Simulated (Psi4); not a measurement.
# wB97X/aug-cc-pVDZ run of C2H3Br (SMILES C=CBr), part 2 of 2

Psi4 1.11. The steps go on from the part before.

## (3) The doublet anion: energy and forces at U-wB97X/aug-cc-pVDZ

File calc.py:

```python
import psi4

psi4.set_memory('1600 MB')
psi4.set_num_threads(1)
psi4.set_output_file('c2h3br.out', False)

m = psi4.geometry("""
-1 2
C     -0.550460     0.207600    -0.473000
C      0.418150     0.025740     0.403150
Br     1.201850    -1.649360     0.746820
H     -0.963860    -0.603240    -1.059290
H     -0.955390     1.202650    -0.619610
H      0.849720     0.816610     1.001930
symmetry c1
no_reorient
no_com
""")

psi4.set_options({
    'basis': 'aug-cc-pVDZ',
    'reference': 'uks',
    'puream': True,
    'e_convergence': 1e-09,
    'd_convergence': 1e-08,
    'scf_type': 'pk',
    'dft_radial_points': 99,
    'dft_spherical_points': 590,
    'maxiter': 100,
})

E, wfn = psi4.gradient("wb97x", return_wfn=True)
print('gradient / Eh bohr^-1')
print(E.np.round(6))
print(f'energy = {wfn.energy():.10f} Eh')
```

Launch:

```sh
$ python calc.py
```

c2h3br.out:

```text
Psi4 1.11 release

gradient() will perform analytic gradient computation.

   => Loading Basis Set <=

    Name: AUG-CC-PVDZ
    Role: ORBITAL
    Keyword: BASIS

         ---------------------------------------------------------
                                   SCF
                              UKS Reference
                        1 Threads,   1525 MiB Core
         ---------------------------------------------------------

  ==> Geometry <==

    Molecular point group: c1
    Full point group: C1

    Geometry (in Angstrom), charge = -1, multiplicity = 2:

       Center              X                  Y                   Z               Mass
    ------------   -----------------  -----------------  -----------------  -----------------
         C           -0.550460000000     0.207600000000    -0.473000000000    12.000000000000
         C            0.418150000000     0.025740000000     0.403150000000    12.000000000000
         BR           1.201850000000    -1.649360000000     0.746820000000    78.918337600000
         H           -0.963860000000    -0.603240000000    -1.059290000000     1.007825032230
         H           -0.955390000000     1.202650000000    -0.619610000000     1.007825032230
         H            0.849720000000     0.816610000000     1.001930000000     1.007825032230

  Running in c1 symmetry.

  Rotational constants: A =      1.82099  B =      0.04414  C =      0.04309 [cm^-1]
  Rotational constants: A =  54591.83936  B =   1323.17389  C =   1291.86228 [MHz]
  Nuclear repulsion =  145.186770947368956

  Charge       = -1
  Multiplicity = 2
  Electrons    = 51
  Nalpha       = 26
  Nbeta        = 25

  ==> Algorithm <==

  SCF Algorithm Type is PK.
  DIIS enabled.
  MOM disabled.
  Fractional occupation disabled.
  Guess Type is SAD.
  Energy threshold   = 1.00e-09
  Density threshold  = 1.00e-08
  Integral threshold = 1.00e-12

  ==> Primary Basis <==

  Basis Set: AUG-CC-PVDZ
    Blend: AUG-CC-PVDZ
    Number of shells: 47
    Number of basis functions: 109
    Number of Cartesian functions: 116
    Spherical Harmonics?: true
    Max angular momentum: 2

  ==> DFT Potential <==

   => LibXC <=

    Version 7.1.2

   => Composite Functional: WB97X <=

    wB97X Hyb-GGA Exchange-Correlation Functional

    Deriv               =              1
    GGA                 =           TRUE
    Meta                =          FALSE

    Exchange Hybrid     =           TRUE
    MP2 Hybrid          =          FALSE

   => Exchange-Correlation Functionals <=

    1.0000   wB97X range-separated functional

   => Exact (HF) Exchange <=

    0.8423            HF,LR [omega = 0.3000]
    0.1577               HF

   => LibXC Density Thresholds  <==

    XC_HYB_GGA_XC_WB97X:  1.00E-14

   => Molecular Quadrature <=

    Radial Scheme          =       TREUTLER
    Pruning Scheme         =           NONE
    Nuclear Scheme         =       TREUTLER

    Blocking Scheme        =         OCTREE
    BS radius alpha        =              1
    Pruning alpha          =              1
    Radial Points          =             99
    Spherical Points       =            590
    Total Points           =         336911
    Total Blocks           =           2468
    Max Points             =            256
    Max Functions          =            109
    Weights Tolerance      =       1.00E-15

  ==> Integral Setup <==

  Using in-core PK algorithm.
   Calculation information:
      Number of atoms:                   6
      Number of AO shells:              47
      Number of primitives:            164
      Number of atomic orbitals:       116
      Number of basis functions:       109

      Integral cutoff                 1.00e-12
      Number of threads:                 1

  Performing in-core PK
  Using 53919030 doubles for integral storage.
  We computed 635566 shell quartets total.
  Whereas there are 636756 unique shell quartets.

  Computing range-separated integrals for PK
  We computed 635566 wK shell quartets total.
  Whereas there are 636756 wK unique shell quartets.

  ==> DiskJK: Disk-Based J/K Matrices <==

    J tasked:                  Yes
    K tasked:                  Yes
    wK tasked:                 Yes
    Omega:               3.000E-01
    Memory [MiB]:             1076
    Schwarz Cutoff:          1E-12

  Cached 6.3% of DFT collocation blocks in 0.061 [GiB].

  Minimum eigenvalue in the overlap matrix is 8.5656812862E-05.
  Reciprocal condition number of the overlap matrix is 9.4991272412E-06.
    Using symmetric orthogonalization.

  ==> Pre-Iterations <==

  SCF Guess: Superposition of Atomic Densities via on-the-fly atomic UHF (no occupation information).

   -------------------------
    Irrep   Nso     Nmo
   -------------------------
     A        109     109
   -------------------------
    Total     109     109
   -------------------------

  ==> Iterations <==

                        Total Energy        Delta E     RMS |[F,P]|

   @UKS iter SAD: -2650.21916687684461   -2.65022e+03   0.00000e+00
   @UKS iter   1: -2651.67372211108432   -1.45456e+00   8.23895e-03 ADIIS/DIIS
   @UKS iter   2: -2651.62809267909233    4.56294e-02   7.86203e-03 ADIIS/DIIS
   @UKS iter   3: -2652.04013501108693   -4.12042e-01   2.09135e-03 ADIIS/DIIS
   @UKS iter   4: -2652.07344625041378   -3.33112e-02   3.67759e-04 ADIIS/DIIS
   @UKS iter   5: -2652.07565475434649   -2.20850e-03   1.75316e-04 ADIIS/DIIS
   @UKS iter   6: -2652.07603999264802   -3.85238e-04   1.02542e-04 ADIIS/DIIS
   @UKS iter   7: -2652.07622304052984   -1.83048e-04   5.91420e-05 DIIS
   @UKS iter   8: -2652.07630682437048   -8.37838e-05   3.10838e-05 DIIS
   @UKS iter   9: -2652.07635077666509   -4.39523e-05   1.40123e-05 DIIS
   @UKS iter  10: -2652.07636277427264   -1.19976e-05   5.08188e-06 DIIS
   @UKS iter  11: -2652.07636471123669   -1.93696e-06   2.38075e-06 DIIS
   @UKS iter  12: -2652.07636520421966   -4.92983e-07   8.49309e-07 DIIS
   @UKS iter  13: -2652.07636526245642   -5.82368e-08   3.22143e-07 DIIS
   @UKS iter  14: -2652.07636526915667   -6.70025e-09   1.22068e-07 DIIS
   @UKS iter  15: -2652.07636527007844   -9.21773e-10   3.30045e-08 DIIS
   @UKS iter  16: -2652.07636527014256   -6.41194e-11   1.10626e-08 DIIS
   @UKS iter  17: -2652.07636527015620   -1.36424e-11   7.19204e-09 DIIS
  Energy and wave function converged.

  ==> Post-Iterations <==

   Electrons on quadrature grid:
      Nalpha   =   25.9999995642 ; deviation = -4.358e-07
      Nbeta    =   25.0000001497 ; deviation = 1.497e-07
      Ntotal   =   50.9999997139 ; deviation = -2.861e-07

   @Spin Contamination Metric:   3.497079138E-03
   @S^2 Expected:                7.500000000E-01
   @S^2 Observed:                7.534970791E-01
   @S   Expected:                5.000000000E-01
   @S   Observed:                5.000000000E-01

    Orbital Energies [Eh]
    ---------------------

    Alpha Occupied:

       1A   -482.476430     2A    -62.356553     3A    -56.173794
       4A    -56.171159     5A    -56.171128     6A    -10.081544
       7A    -10.042892     8A     -8.621814     9A     -6.453283
      10A     -6.443334    11A     -6.443046    12A     -2.574110
      13A     -2.571284    14A     -2.571049    15A     -2.563188
      16A     -2.563183    17A     -0.761298    18A     -0.656151
      19A     -0.487739    20A     -0.376920    21A     -0.330945
      22A     -0.262013    23A     -0.259267    24A     -0.207473
      25A     -0.163183    26A      0.047093

    Alpha Virtual:

      27A      0.157604    28A      0.161763    29A      0.169813
      30A      0.200327    31A      0.253118    32A      0.266080
      33A      0.270370    34A      0.280023    35A      0.289990
      36A      0.300498    37A      0.301413    38A      0.309586
      39A      0.316919    40A      0.335866    41A      0.366766
      42A      0.410320    43A      0.448828    44A      0.453631
      45A      0.475995    46A      0.513567    47A      0.537061
      48A      0.547173    49A      0.553353    50A      0.563964
      51A      0.578574    52A      0.593883    53A      0.623111
      54A      0.668123    55A      0.673421    56A      0.685601
      57A      0.711275    58A      0.730219    59A      0.747617
      60A      0.776167    61A      0.780020    62A      0.785278
      63A      0.804119    64A      0.812120    65A      0.838194
      66A      0.870004    67A      0.874622    68A      0.921214
      69A      0.950878    70A      0.961328    71A      0.987430
      72A      1.031038    73A      1.056387    74A      1.060950
      75A      1.175390    76A      1.186873    77A      1.255300
      78A      1.278681    79A      1.293931    80A      1.317550
      81A      1.329040    82A      1.348416    83A      1.413303
      84A      1.480791    85A      1.571604    86A      1.588989
      87A      1.612728    88A      1.660720    89A      1.683600
      90A      1.787034    91A      1.821508    92A      1.875098
      93A      1.928946    94A      1.991646    95A      2.049893
      96A      2.064601    97A      2.125794    98A      2.157011
      99A      2.171365   100A      2.231450   101A      2.357034
     102A      2.436418   103A      2.486834   104A      2.548688
     105A      2.710515   106A      2.768732   107A      2.842676
     108A      3.208724   109A      3.352952

    Beta Occupied:

       1A   -482.476471     2A    -62.356538     3A    -56.173871
       4A    -56.171167     5A    -56.171075     6A    -10.077412
       7A    -10.040453     8A     -8.621837     9A     -6.453426
      10A     -6.443346    11A     -6.442976    12A     -2.574212
      13A     -2.571374    14A     -2.570993    15A     -2.563159
      16A     -2.563148    17A     -0.754539    18A     -0.647503
      19A     -0.469841    20A     -0.371756    21A     -0.323980
      22A     -0.255515    23A     -0.244540    24A     -0.206928
      25A     -0.130983

    Beta Virtual:

      26A      0.183387    27A      0.199958    28A      0.206546
      29A      0.224361    30A      0.252097    31A      0.276382
      32A      0.277351    33A      0.277411    34A      0.290681
      35A      0.305448    36A      0.311681    37A      0.315288
      38A      0.325817    39A      0.345776    40A      0.368199
      41A      0.371303    42A      0.414078    43A      0.451023
      44A      0.461603    45A      0.473189    46A      0.515657
      47A      0.534845    48A      0.558050    49A      0.560994
      50A      0.563400    51A      0.588228    52A      0.598051
      53A      0.625557    54A      0.669272    55A      0.685154
      56A      0.685374    57A      0.711543    58A      0.726555
      59A      0.748740    60A      0.773756    61A      0.777948
      62A      0.792088    63A      0.801640    64A      0.810411
      65A      0.840880    66A      0.870530    67A      0.873392
      68A      0.925739    69A      0.958517    70A      0.964076
      71A      0.990408    72A      1.032926    73A      1.056634
      74A      1.060722    75A      1.182458    76A      1.189338
      77A      1.259241    78A      1.278430    79A      1.294131
      80A      1.318572    81A      1.328907    82A      1.350555
      83A      1.414434    84A      1.481190    85A      1.572839
      86A      1.589915    87A      1.623746    88A      1.672612
      89A      1.687341    90A      1.794478    91A      1.829895
      92A      1.883246    93A      1.930681    94A      2.003953
      95A      2.053429    96A      2.074438    97A      2.131158
      98A      2.164921    99A      2.173486   100A      2.239262
     101A      2.371889   102A      2.452220   103A      2.493066
     104A      2.556347   105A      2.713410   106A      2.773745
     107A      2.846451   108A      3.213211   109A      3.357880

    Final Occupation by Irrep:
              A
    DOCC [    25 ]
    SOCC [     1 ]
    NA   [    26 ]
    NB   [    25 ]

  @UKS Final Energy: -2652.07636527015620

   => Energetics <=

    Nuclear Repulsion Energy =            145.1867709473689558
    One-Electron Energy =               -3984.3201132213480378
    Two-Electron Energy =                1267.6726122743302767
    DFT Exchange-Correlation Energy =     -80.6156352705076102
    Empirical Dispersion Energy =           0.0000000000000000
    VV10 Nonlocal Energy =                  0.0000000000000000
    Total Energy =                      -2652.0763652701562023

  UHF NO Occupations:
  HONO-2 :   24  A 1.9996257
  HONO-1 :   25  A 1.9990894
  HONO-0 :   26  A 1.0000000
  LUNO+0 :   27  A 0.0009106
  LUNO+1 :   28  A 0.0003743
  LUNO+2 :   29  A 0.0001665
  LUNO+3 :   30  A 0.0001416

Computation Completed

Properties will be evaluated at   0.000000,   0.000000,   0.000000 [a0]

Properties computed using the SCF density matrix

 Multipole Moments:

 ------------------------------------------------------------------------------------
     Multipole            Electronic (a.u.)      Nuclear  (a.u.)        Total (a.u.)
 ------------------------------------------------------------------------------------

 L = 1.  Multiply by 2.5417464519 to convert [e a0] to [Debye]
 Dipole X            :        -76.1762597           75.9695603           -0.2066994
 Dipole Y            :        104.7748807         -103.7677717            1.0071090
 Dipole Z            :        -47.2791341           47.3237122            0.0445780
 Magnitude           :                                                    1.0290677

 ------------------------------------------------------------------------------------

	total time  =         80 seconds =       1.33 minutes

         ------------------------------------------------------------
                                   SCF GRAD
         ------------------------------------------------------------

  ==> Geometry <==

    Molecular point group: c1
    Full point group: C1

    Geometry (in Angstrom), charge = -1, multiplicity = 2:

       Center              X                  Y                   Z               Mass
    ------------   -----------------  -----------------  -----------------  -----------------
         C           -0.550460000000     0.207600000000    -0.473000000000    12.000000000000
         C            0.418150000000     0.025740000000     0.403150000000    12.000000000000
         BR           1.201850000000    -1.649360000000     0.746820000000    78.918337600000
         H           -0.963860000000    -0.603240000000    -1.059290000000     1.007825032230
         H           -0.955390000000     1.202650000000    -0.619610000000     1.007825032230
         H            0.849720000000     0.816610000000     1.001930000000     1.007825032230

  Nuclear repulsion =  145.186770947368956

  ==> Basis Set <==

  Basis Set: AUG-CC-PVDZ
    Blend: AUG-CC-PVDZ
    Number of shells: 47
    Number of basis functions: 109
    Number of Cartesian functions: 116
    Spherical Harmonics?: true
    Max angular momentum: 2

  ==> DirectJKGrad: Integral-Direct SCF Gradients <==

    Gradient:                    1
    J tasked:                  Yes
    K tasked:                  Yes
    wK tasked:                 Yes
    Omega:               3.000E-01
    Integrals threads:           1
    Schwarz Cutoff:          1E-12

  ==> DFT Potential <==

   => LibXC <=

    Version 7.1.2

   => Composite Functional: WB97X <=

    wB97X Hyb-GGA Exchange-Correlation Functional

    Deriv               =              1
    GGA                 =           TRUE
    Meta                =          FALSE

    Exchange Hybrid     =           TRUE
    MP2 Hybrid          =          FALSE

   => Exchange-Correlation Functionals <=

    1.0000   wB97X range-separated functional

   => Exact (HF) Exchange <=

    0.8423            HF,LR [omega = 0.3000]
    0.1577               HF

   => LibXC Density Thresholds  <==

    XC_HYB_GGA_XC_WB97X:  1.00E-14

   => Molecular Quadrature <=

    Radial Scheme          =       TREUTLER
    Pruning Scheme         =           NONE
    Nuclear Scheme         =       TREUTLER

    Blocking Scheme        =         OCTREE
    BS radius alpha        =              1
    Pruning alpha          =              1
    Radial Points          =             99
    Spherical Points       =            590
    Total Points           =         336911
    Total Blocks           =           2468
    Max Points             =            256
    Max Functions          =            109
    Weights Tolerance      =       1.00E-15

  -Total Gradient:
     Atom            X                  Y                   Z
    ------   -----------------  -----------------  -----------------
       1        0.066349226250    -0.005689084369     0.061634265272
       2       -0.064717730791    -0.003661342857    -0.062320841585
       3       -0.004033409335     0.011379642606    -0.001108959823
       4        0.003956797746     0.002878861908     0.004444404640
       5        0.003132317561    -0.004416737904     0.001918335589
       6       -0.004699179707    -0.000481122737    -0.004576134169

	total time  =         99 seconds =       1.65 minutes
```

Standard output:

```text
gradient / Eh bohr^-1
[[ 0.066349 -0.005689  0.061634]
 [-0.064718 -0.003661 -0.062321]
 [-0.004033  0.01138  -0.001109]
 [ 0.003957  0.002879  0.004444]
 [ 0.003132 -0.004417  0.001918]
 [-0.004699 -0.000481 -0.004576]]
energy = -2652.0763652702 Eh
```

Wall time 3 min (1 thread of Intel Xeon at 2.70GHz, shared host); peak memory 0.89 GiB.

## (4) Summary of results

The summary covers parts 1 to 2.

Level: wB97X/aug-cc-pVDZ.

| quantity | value |
| --- | --- |
| singlet C2H3Br: total energy | -2652.12965 Eh |
| singlet C2H3Br: dipole moment | 1.54 D |
| singlet C2H3Br: HOMO energy | -9.76 eV |
| singlet C2H3Br: LUMO energy | 1.21 eV |
| singlet C2H3Br: HOMO–LUMO gap | 10.98 eV |
| doublet anion: total energy | -2652.07637 Eh |
| doublet anion: HOMO energy (highest over α and β) | 1.28 eV |
| doublet anion: LUMO energy (lowest over α and β) | 4.29 eV |
| doublet anion: ⟨S²⟩ | 0.753 |
| doublet anion: largest force on an atom | 4.666 eV/Å |
| vertical electron affinity (to the doublet anion) | -1.450 eV |

**Reading.** The anion lies 1.45 eV (33 kcal/mol) above the neutral: the electron isn't bound at this level, and such a value depends on the basis. At wB97X/aug-cc-pVDZ: Experiment gives 1.42 D for the dipole moment (NIST CCCBDB), so the computed value is 0.12 D (8 %) too high. The HOMO (doublet anion) lies at positive energy, 1.28 eV; only total energies tell whether the electron is bound.
